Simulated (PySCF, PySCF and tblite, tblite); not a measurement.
# C9H12: conformers and averaged spectra, part 2 of 3

PySCF and tblite. Atoms count from 0.

### Step 7. Couplings, conformer 1: B3LYP/6-31G*+pcJ-1

Job settings and geometry (Å):

```
{"job": {"xc": "B3LYP", "basis": {"default": "6-31G*", "H": "pcJ-1"}, "nuclei": ["H", "F", "P", "Si", "B"], "kind": "j"}, "charge": 0, "multiplicity": 1}
C     -2.227408     0.928233    -0.619705
C     -2.132510    -0.151154     0.450644
C     -1.070385    -1.206309     0.113501
C      0.307090    -0.608334     0.084083
C      0.958873    -0.297553     1.271670
C      2.211704     0.287469     1.259396
C      2.834135     0.570114     0.055144
C      2.196597     0.260966    -1.133555
C      0.941850    -0.323128    -1.117522
H     -2.482189     0.489777    -1.582392
H     -2.994027     1.655144    -0.360923
H     -1.277876     1.449361    -0.719869
H     -3.101120    -0.645552     0.555305
H     -1.886829     0.310705     1.409278
H     -1.303502    -1.650828    -0.856197
H     -1.107791    -1.995871     0.868149
H      0.478890    -0.520209     2.214507
H      2.705432     0.522854     2.191264
H      3.812632     1.027517     0.043846
H      2.677534     0.476090    -2.077045
H      0.449978    -0.562348    -2.050049
```

The program printed:

```text
coarse grid: 17216 points
cycle   1  E = -350.1976847375  dE =  1.233e+00  |g| = 5.237e-01  |ddm| = 4.093e+00
cycle   2  E = -350.1829145930  dE =  1.477e-02  |g| = 5.846e-01  |ddm| = 1.143e+00
cycle   3  E = -350.2769506847  dE = -9.404e-02  |g| = 4.447e-02  |ddm| = 6.329e-01
cycle   4  E = -350.2771449524  dE = -1.943e-04  |g| = 3.380e-02  |ddm| = 7.909e-02
cycle   5  E = -350.2774289188  dE = -2.840e-04  |g| = 1.083e-02  |ddm| = 4.256e-02
cycle   6  E = -350.2774596700  dE = -3.075e-05  |g| = 3.093e-03  |ddm| = 1.328e-02
cycle   7  E = -350.2774622045  dE = -2.535e-06  |g| = 3.612e-04  |ddm| = 3.242e-03
final grid: 165336 points
cycle   8  E = -350.2053017572  dE = -6.047e-05  |g| = 7.965e-03  |ddm| = 4.046e-02
cycle   9  E = -350.2052972624  dE =  4.495e-06  |g| = 8.998e-03  |ddm| = 1.646e-02
cycle  10  E = -350.2053191180  dE = -2.186e-05  |g| = 8.390e-04  |ddm| = 9.324e-03
cycle  11  E = -350.2053192698  dE = -1.518e-07  |g| = 4.176e-04  |ddm| = 1.312e-03
cycle  12  E = -350.2053193166  dE = -4.684e-08  |g| = 9.536e-05  |ddm| = 4.696e-04
cycle  13  E = -350.2053193189  dE = -2.270e-09  |g| = 2.950e-05  |ddm| = 1.212e-04
cycle  14  E = -350.2053193191  dE = -2.229e-10  |g| = 4.435e-06  |ddm| = 3.135e-05
converged SCF energy = -350.2053193191

Indirect spin-spin couplings (Hz)
  i      j    bonds     total        FC       PSO       DSO        SD
  9 H   10 H    2    -13.874   -13.370     2.125    -2.629         -
  9 H   11 H    2    -13.314   -12.884     1.927    -2.357         -
  9 H   12 H    3      3.861     3.988     0.363    -0.490         -
  9 H   13 H    3     14.176    15.079     1.861    -2.764         -
  9 H   14 H    4      0.186    -0.300    -1.042     1.528         -
  9 H   15 H    4     -0.683    -0.271     0.996    -1.409         -
  9 H   16 H    6     -0.259     0.023     0.705    -0.986         -
  9 H   17 H    7     -0.282     0.003     0.595    -0.881         -
  9 H   18 H    8     -0.234     0.007     0.479    -0.721         -
  9 H   20 H    6      0.470     0.068    -0.857     1.260         -
 10 H   11 H    2    -13.968   -13.495     2.045    -2.518         -
 10 H   12 H    3      3.761     3.894     0.345    -0.477         -
 10 H   13 H    3      3.474     3.578     0.290    -0.394         -
 10 H   14 H    4     -0.565    -0.137     1.015    -1.442         -
 10 H   15 H    4      0.963     1.408     1.209    -1.655         -
 10 H   17 H    7     -0.224    -0.023     0.428    -0.629         -
 10 H   18 H    8     -0.206     0.016     0.456    -0.678         -
 10 H   19 H    7     -0.232    -0.023     0.472    -0.680         -
 11 H   12 H    3     14.831    15.736     1.854    -2.758         -
 11 H   13 H    3      4.084     4.129     0.176    -0.221         -
 11 H   14 H    4     -0.347    -0.241     0.267    -0.373         -
 11 H   15 H    4     -0.994    -0.508     1.108    -1.595         -
 11 H   17 H    7     -0.172    -0.015     0.212    -0.369         -
 11 H   20 H    6      0.557     0.194    -0.743     1.107         -
 12 H   13 H    2    -13.279   -12.961     1.813    -2.131         -
 12 H   14 H    3      3.143     3.180     0.270    -0.307         -
 12 H   15 H    3      4.835     4.792     0.086    -0.043         -
 12 H   16 H    5     -0.172    -0.062     0.362    -0.472         -
 12 H   17 H    6     -0.203     0.065     0.610    -0.877         -
 12 H   18 H    7     -0.386    -0.078     0.652    -0.960         -
 12 H   19 H    6     -0.186     0.114     0.669    -0.969         -
 13 H   14 H    3     12.913    13.755     1.814    -2.657         -
 13 H   15 H    3      3.279     3.266     0.245    -0.232         -
 13 H   16 H    5      0.600    -0.037    -1.375     2.012         -
 13 H   18 H    7     -0.198     0.050     0.438    -0.686         -
 13 H   19 H    6     -0.336    -0.034     0.586    -0.887         -
 13 H   20 H    5     -0.272     0.035     0.725    -1.031         -
 14 H   15 H    2    -12.651   -12.388     1.708    -1.971         -
 14 H   16 H    4     -0.554    -0.090     1.058    -1.521         -
 14 H   18 H    6     -0.498    -0.117     0.730    -1.111         -
 14 H   20 H    4      0.232    -0.438    -1.408     2.079         -
 15 H   16 H    4     -0.317    -0.791    -0.975     1.449         -
 15 H   18 H    6     -0.988    -0.612     0.720    -1.096         -
 15 H   20 H    4     -0.949    -0.587     0.843    -1.204         -
 16 H   17 H    3      8.686     8.874     0.084    -0.273         -
 16 H   18 H    4      0.398     1.046     1.171    -1.819         -
 16 H   20 H    4      1.066     1.739     1.234    -1.907         -
 17 H   18 H    3      8.391     8.615     0.210    -0.434         -
 17 H   19 H    4      0.493     1.159     1.214    -1.880         -
 18 H   19 H    3      8.464     8.694     0.204    -0.434         -
 18 H   20 H    4      0.409     1.055     1.170    -1.815         -
 19 H   20 H    3      8.553     8.729     0.082    -0.258         -
```

It took 64 s on 1 thread of Arm Neoverse V1, shared host; peak memory 1.2 GiB.

This run: HOMO -6.48 eV, LUMO 0.08 eV; dipole 0.18 D.

### Step 8. Couplings, conformer 2: B3LYP/6-31G*+pcJ-1

Job settings and geometry (Å):

```
{"job": {"xc": "B3LYP", "basis": {"default": "6-31G*", "H": "pcJ-1"}, "nuclei": ["H", "F", "P", "Si", "B"], "kind": "j"}, "charge": 0, "multiplicity": 1}
C     -3.279908    -0.335189    -0.108994
C     -1.803935    -0.037204    -0.337519
C     -0.957688    -0.383570     0.893399
C      0.491131    -0.082887     0.640073
C      1.325384    -1.041121     0.078492
C      2.650531    -0.752547    -0.194616
C      3.160426     0.502764     0.089165
C      2.337385     1.466157     0.646626
C      1.012712     1.174119     0.918357
H     -3.861935    -0.082632    -0.992250
H     -3.427512    -1.390911     0.108750
H     -3.661264     0.243180     0.729897
H     -1.674467     1.021571    -0.572846
H     -1.441094    -0.611497    -1.192861
H     -1.083425    -1.443381     1.125557
H     -1.315349     0.197135     1.746454
H      0.932811    -2.023893    -0.142785
H      3.287735    -1.509327    -0.629288
H      4.195358     0.728967    -0.121992
H      2.729382     2.447806     0.871075
H      0.374802     1.929404     1.355936
```

The program printed:

```text
coarse grid: 17216 points
cycle   1  E = -350.1987957311  dE =  1.230e+00  |g| = 5.207e-01  |ddm| = 4.098e+00
cycle   2  E = -350.1882228952  dE =  1.057e-02  |g| = 5.682e-01  |ddm| = 1.125e+00
cycle   3  E = -350.2777103060  dE = -8.949e-02  |g| = 3.356e-02  |ddm| = 6.018e-01
cycle   4  E = -350.2778530387  dE = -1.427e-04  |g| = 2.337e-02  |ddm| = 5.626e-02
cycle   5  E = -350.2779866632  dE = -1.336e-04  |g| = 7.783e-03  |ddm| = 2.895e-02
cycle   6  E = -350.2780006138  dE = -1.395e-05  |g| = 3.054e-03  |ddm| = 1.008e-02
cycle   7  E = -350.2780032273  dE = -2.613e-06  |g| = 2.411e-04  |ddm| = 3.359e-03
final grid: 165336 points
cycle   8  E = -350.2064252014  dE = -5.273e-05  |g| = 7.613e-03  |ddm| = 3.311e-02
cycle   9  E = -350.2064218024  dE =  3.399e-06  |g| = 8.413e-03  |ddm| = 1.576e-02
cycle  10  E = -350.2064410894  dE = -1.929e-05  |g| = 6.776e-04  |ddm| = 8.644e-03
cycle  11  E = -350.2064411842  dE = -9.479e-08  |g| = 3.714e-04  |ddm| = 1.070e-03
cycle  12  E = -350.2064412212  dE = -3.701e-08  |g| = 9.129e-05  |ddm| = 4.256e-04
cycle  13  E = -350.2064412233  dE = -2.110e-09  |g| = 2.472e-05  |ddm| = 1.121e-04
cycle  14  E = -350.2064412235  dE = -1.558e-10  |g| = 3.042e-06  |ddm| = 2.580e-05
converged SCF energy = -350.2064412235

Indirect spin-spin couplings (Hz)
  i      j    bonds     total        FC       PSO       DSO        SD
  9 H   10 H    2    -13.863   -13.323     2.207    -2.746         -
  9 H   11 H    2    -13.865   -13.326     2.206    -2.746         -
  9 H   12 H    3      3.565     3.687     0.328    -0.450         -
  9 H   13 H    3      3.560     3.682     0.329    -0.451         -
  9 H   14 H    4     -0.646    -0.208     1.016    -1.453         -
  9 H   15 H    4     -0.653    -0.216     1.015    -1.452         -
  9 H   18 H    8     -0.218    -0.027     0.407    -0.598         -
 10 H   11 H    2    -13.289   -12.779     2.140    -2.650         -
 10 H   12 H    3     14.464    15.389     1.898    -2.823         -
 10 H   13 H    3      3.984     4.095     0.351    -0.461         -
 10 H   14 H    4      0.170    -0.273    -0.987     1.430         -
 10 H   15 H    4     -0.361    -0.238     0.320    -0.443         -
 10 H   18 H    8     -0.197     0.010     0.435    -0.641         -
 10 H   19 H    7     -0.217    -0.003     0.486    -0.700         -
 11 H   12 H    3      3.973     4.084     0.352    -0.464         -
 11 H   13 H    3     14.471    15.395     1.898    -2.823         -
 11 H   14 H    4     -0.358    -0.237     0.315    -0.436         -
 11 H   15 H    4      0.166    -0.275    -0.985     1.426         -
 11 H   17 H    7     -0.217    -0.003     0.486    -0.700         -
 11 H   18 H    8     -0.197     0.010     0.435    -0.642         -
 12 H   13 H    2    -13.607   -13.337     1.691    -1.961         -
 12 H   14 H    3     13.031    13.879     1.822    -2.670         -
 12 H   15 H    3      4.375     4.340     0.214    -0.178         -
 12 H   16 H    5     -0.173     0.057     0.575    -0.805         -
 12 H   17 H    6     -0.305    -0.043     0.509    -0.771         -
 12 H   18 H    7     -0.189     0.042     0.408    -0.640         -
 12 H   20 H    5      0.471     0.043    -0.910     1.338         -
 13 H   14 H    3      4.335     4.301     0.218    -0.184         -
 13 H   15 H    3     13.031    13.879     1.822    -2.670         -
 13 H   16 H    5      0.470     0.041    -0.911     1.340         -
 13 H   18 H    7     -0.189     0.042     0.408    -0.639         -
 13 H   19 H    6     -0.304    -0.043     0.509    -0.770         -
 13 H   20 H    5     -0.172     0.057     0.574    -0.803         -
 14 H   15 H    2    -11.947   -11.708     1.664    -1.903         -
 14 H   18 H    6     -0.681    -0.306     0.717    -1.093         -
 14 H   20 H    4     -0.698    -0.278     0.968    -1.388         -
 15 H   16 H    4     -0.695    -0.275     0.969    -1.389         -
 15 H   18 H    6     -0.680    -0.305     0.717    -1.093         -
 16 H   17 H    3      8.601     8.792     0.103    -0.294         -
 16 H   18 H    4      0.384     1.035     1.179    -1.831         -
 16 H   20 H    4      1.094     1.770     1.243    -1.918         -
 17 H   18 H    3      8.426     8.655     0.214    -0.443         -
 17 H   19 H    4      0.485     1.154     1.219    -1.888         -
 18 H   19 H    3      8.429     8.658     0.213    -0.442         -
 18 H   20 H    4      0.384     1.035     1.179    -1.831         -
 19 H   20 H    3      8.599     8.790     0.104    -0.295         -
```

It took 65 s on 1 thread of Arm Neoverse V1, shared host; peak memory 1.2 GiB.

In short: HOMO -6.45 eV, LUMO 0.14 eV; dipole 0.23 D.

### Step 9. Averages: properties at mPW1PW91/pcSseg-1 in chloroform

Job settings and geometry (Å):

```
{"job": {"study": "conf", "smiles": "CCCc1ccccc1", "search": {"seed": 5675, "n_embed": 90, "ff_keep": 18, "window": 3.0, "nmax": 4, "temps": [150, 200, 250, 298.15, 400], "t_ref": 298.15, "order": 0.002}, "level": {"nmr": {"xc": "mPW1PW91", "basis": "pcSseg-1", "solvent": "chloroform"}, "sp": {"xc": "PBE0", "basis": "def2-SVP", "solvent": "chloroform"}, "j": {"xc": "B3LYP", "basis": {"default": "6-31G*", "H": "pcJ-1"}, "nuclei": ["H", "F", "P", "Si", "B"]}}, "kind": "conf"}, "charge": 0, "multiplicity": 1}
C     -2.227408     0.928233    -0.619705
C     -2.132510    -0.151154     0.450644
C     -1.070385    -1.206309     0.113501
C      0.307090    -0.608334     0.084083
C      0.958873    -0.297553     1.271670
C      2.211704     0.287469     1.259396
C      2.834135     0.570114     0.055144
C      2.196597     0.260966    -1.133555
C      0.941850    -0.323128    -1.117522
H     -2.482189     0.489777    -1.582392
H     -2.994027     1.655144    -0.360923
H     -1.277876     1.449361    -0.719869
H     -3.101120    -0.645552     0.555305
H     -1.886829     0.310705     1.409278
H     -1.303502    -1.650828    -0.856197
H     -1.107791    -1.995871     0.868149
H      0.478890    -0.520209     2.214507
H      2.705432     0.522854     2.191264
H      3.812632     1.027517     0.043846
H      2.677534     0.476090    -2.077045
H      0.449978    -0.562348    -2.050049
```

The program printed:

```text
conformer  sym    E(xTB)   E(DFT)   G(298.15 K)  weight  dipole/D
    1     C1      0.000    0.000    0.000   0.5835    0.489
    2     Cs      0.110    0.071    0.200   0.4165    0.546

mean shielding (ppm) by class
class atoms           150 K      200 K      250 K   298.15 K      400 K
  0 C  0            170.708    170.722    170.732     170.74    170.758
  1 C  1            154.408    154.428    154.442    154.455     154.48
  2 C  2            143.807    143.817    143.824    143.831    143.843
  3 C  3             36.088     36.095     36.101     36.105     36.114
  4 C  4,8            51.58     51.575     51.572     51.569     51.562
  5 C  5,7           51.985     51.986     51.987     51.987     51.989
  6 C  6              54.99     54.989     54.988     54.987     54.986
  7 H  9,10,11       30.834     30.836     30.837     30.838      30.84
  8 H  12,13         30.187     30.187     30.186     30.186     30.185
  9 H  14,15         29.085     29.084     29.084     29.084     29.083
 10 H  16,20         24.152     24.152     24.152     24.152     24.152
 11 H  17,19         24.041     24.041     24.041     24.041     24.041
 12 H  18            24.165     24.165     24.164     24.164     24.164
```

It took 4.1 min on 1 thread of Arm Neoverse V1, shared host. This counts the runs that the step sums up.

The search (ETKDG and KDG, MMFF94s, GFN2-xTB) embedded 90 structures, kept 2 distinct ones after the force field and 2 after xTB; 2 were carried on (window 3.0 kcal/mol at the search's own energies). Energies: PBE0/def2-SVP in chloroform with D3(BJ).

The conformers at 298 K:

```
no.  group  mirror pair  ΔE xTB  ΔE DFT    ΔG  weight (%)  μ (D)  C0–C1–C2–C3 (°)  C1–C2–C3–C4 (°)     A, B, C (GHz)
  1     C1          yes    0.00    0.00  0.00        58.3   0.49               64               76  3.28, 1.09, 0.98
  2     Cs           no    0.11    0.07  0.20        41.7   0.55              180              -89  4.38, 0.87, 0.78
```

Energies in kcal/mol. ΔG holds xTB vibrations and rotation, symmetry numbers and mirror pairs.

Weights (%) by temperature:

```
no.  150 K  200 K  250 K  298 K  400 K
  1   57.4   57.8   58.1   58.3   58.9
  2   42.6   42.2   41.9   41.7   41.1
```

Other ways of weighting, at the same temperature:

```
                                  scheme    1   2  mean μ (D)
                         DFT free energy   58  42        0.51
            DFT energy, symmetry counted   69  31        0.51
                        DFT energy alone   53  47        0.52
            xTB energy, symmetry counted   71  29        0.51
                         xTB free energy   60  40        0.51
                   lowest conformer only  100   0        0.49
                           equal weights   50  50        0.52
conformers found from three starts alone  100   0        0.49
```

Shifts against references run at the same level ($^{1}$H TMS 31.75, $^{13}$C TMS 186.7 ppm of shielding), by class of atoms, at 298 K:

```
       atoms                                 environment  no. 1  no. 2  average  measured
          C3                 substituted aromatic carbon  149.9  151.7    150.6         –
      C4, C8                                 aromatic CH  135.7  134.4    135.2         –
      C5, C7                                 aromatic CH  134.6  134.9    134.7         –
          C6                                 aromatic CH  131.9  131.6    131.7         –
          C2                 sp3 CH2 on an aromatic ring   41.8   44.4     42.9      38.3
          C1                                     sp3 CH2   30.2   35.2     32.3      24.8
          C0                               methyl carbon   14.5   18.0     16.0      13.8
    H17, H19                  hydrogen on an aromatic CH   7.71   7.70     7.71         –
    H16, H20                  hydrogen on an aromatic CH   7.59   7.60     7.59         –
         H18                  hydrogen on an aromatic CH   7.60   7.56     7.58         –
    H14, H15  hydrogen on an sp3 CH2 on an aromatic ring   2.73   2.57     2.66      2.59
    H12, H13                      hydrogen on an sp3 CH2   1.62   1.48     1.56      1.65
H9, H10, H11                 hydrogen on a methyl carbon   0.74   1.15     0.91      0.95
```

Measured: solution, not stated per compound (mostly CDCl3 or CCl4); Pretsch, Buehlmann, Badertscher, Structure Determination of Organic Compounds, 4th ed. (2009).

Couplings (Hz, B3LYP/6-31G*+pcJ-1; one pair named for each class), from conformers that hold 100 % of the weight:

```
   pair  bonds  no. 1  no. 2  average
 H9–H10      2  -13.7  -13.7    -13.7
H12–H13      2  -13.3  -13.6    -13.4
H14–H15      2  -12.7  -11.9    -12.4
H16–H17      3    8.6    8.6      8.6
H17–H18      3    8.4    8.4      8.4
 H9–H12      3    7.4    7.3      7.3
H12–H14      3    3.2   13.0      7.3
H12–H15      3    8.9    4.4      7.0
H16–H20      4    1.1    1.1      1.1
```

Effective distances for nuclear Overhauser effects, ⟨r⁻⁶⟩^(−1/6) over all pairs of two classes (Å): H17···H18 2.47; H9···H12 2.60; H12···H14 2.60; H14···H16 2.72; H16···H17 2.75; H9···H14 3.03; H12···H16 3.23; H9···H16 3.81.

### Step 10. Shieldings, conformer 1: KT3/pcSseg-1 in benzene

Job settings and geometry (Å):

```
{"job": {"xc": "KT3", "basis": "pcSseg-1", "solvent": "benzene", "kind": "nmr", "pop": false}, "charge": 0, "multiplicity": 1}
C     -2.227408     0.928233    -0.619705
C     -2.132510    -0.151154     0.450644
C     -1.070385    -1.206309     0.113501
C      0.307090    -0.608334     0.084083
C      0.958873    -0.297553     1.271670
C      2.211704     0.287469     1.259396
C      2.834135     0.570114     0.055144
C      2.196597     0.260966    -1.133555
C      0.941850    -0.323128    -1.117522
H     -2.482189     0.489777    -1.582392
H     -2.994027     1.655144    -0.360923
H     -1.277876     1.449361    -0.719869
H     -3.101120    -0.645552     0.555305
H     -1.886829     0.310705     1.409278
H     -1.303502    -1.650828    -0.856197
H     -1.107791    -1.995871     0.868149
H      0.478890    -0.520209     2.214507
H      2.705432     0.522854     2.191264
H      3.812632     1.027517     0.043846
H      2.677534     0.476090    -2.077045
H      0.449978    -0.562348    -2.050049
```

The program printed:

```text
coarse grid: 17216 points
cycle   1  E = -355.8326258594  dE =  9.872e-01  |g| = 6.016e-01  |ddm| = 4.419e+00
cycle   2  E = -355.7438454056  dE =  8.878e-02  |g| = 8.340e-01  |ddm| = 1.629e+00
cycle   3  E = -355.9408077712  dE = -1.970e-01  |g| = 7.360e-02  |ddm| = 1.039e+00
cycle   4  E = -355.9416345083  dE = -8.267e-04  |g| = 4.544e-02  |ddm| = 1.191e-01
cycle   5  E = -355.9421829814  dE = -5.485e-04  |g| = 1.202e-02  |ddm| = 5.418e-02
cycle   6  E = -355.9422177058  dE = -3.472e-05  |g| = 5.293e-03  |ddm| = 1.696e-02
cycle   7  E = -355.9422251257  dE = -7.420e-06  |g| = 8.120e-04  |ddm| = 5.810e-03
final grid: 165336 points
cycle   8  E = -355.9351573294  dE = -2.708e-04  |g| = 3.498e-03  |ddm| = 1.344e-01
cycle   9  E = -355.9351556829  dE =  1.647e-06  |g| = 3.958e-03  |ddm| = 6.258e-03
cycle  10  E = -355.9351596655  dE = -3.983e-06  |g| = 9.834e-04  |ddm| = 5.374e-03
cycle  11  E = -355.9351598755  dE = -2.101e-07  |g| = 3.790e-04  |ddm| = 1.154e-03
cycle  12  E = -355.9351599121  dE = -3.657e-08  |g| = 1.098e-04  |ddm| = 4.782e-04
cycle  13  E = -355.9351599145  dE = -2.374e-09  |g| = 5.877e-05  |ddm| = 1.631e-04
cycle  14  E = -355.9351599155  dE = -1.019e-09  |g| = 5.813e-06  |ddm| = 7.000e-05
cycle  15  E = -355.9351599155  dE = -6.253e-12  |g| = 2.818e-06  |ddm| = 7.666e-06
converged SCF energy = -355.9351599155

GIAO shielding tensors (ppm)
atom      isotropic    diamagn.    paramagn.     s11        s22        s33       span
  0 C      169.829     248.164     -78.335    156.813    170.445    182.228     25.415
  1 C      153.226     248.286     -95.060    141.344    152.350    165.984     24.640
  2 C      142.472     248.114    -105.642    133.247    137.002    157.166     23.919
  3 C       48.646     260.773    -212.127    -39.289     12.345    172.883    212.172
  4 C       62.984     250.259    -187.275    -33.239     56.354    165.838    199.077
  5 C       62.387     252.376    -189.988    -38.409     53.211    172.361    210.769
  6 C       65.032     252.115    -187.083    -33.819     54.682    174.232    208.051
  7 C       63.484     252.383    -188.899    -36.290     54.794    171.949    208.238
  8 C       60.437     250.523    -190.087    -37.823     60.413    158.719    196.542
  9 H       31.187      30.659       0.528     27.515     28.996     37.051      9.536
 10 H       30.813      28.342       2.471     26.177     28.046     38.216     12.039
 11 H       30.943      32.708      -1.765     25.613     32.680     34.535      8.922
 12 H       29.865      29.217       0.649     25.385     27.994     36.217     10.833
 13 H       30.295      32.429      -2.134     25.717     29.733     35.434      9.717
 14 H       29.526      32.604      -3.078     26.006     28.737     33.835      7.829
 15 H       28.561      31.058      -2.497     24.754     27.379     33.552      8.798
 16 H       24.468      34.158      -9.690     20.823     23.290     29.291      8.468
 17 H       24.350      30.586      -6.236     21.031     25.021     26.999      5.968
 18 H       24.489      29.815      -5.326     21.252     25.563     26.654      5.402
 19 H       24.451      30.780      -6.329     21.097     25.145     27.111      6.013
 20 H       24.550      34.658     -10.108     21.300     23.432     28.918      7.618
```

It took 32 s on 1 thread of Arm Neoverse V1, shared host; peak memory 1.1 GiB.

This run: HOMO -5.98 eV, LUMO -0.96 eV; dipole 0.45 D.

(Part 2 of 3 ends here.)
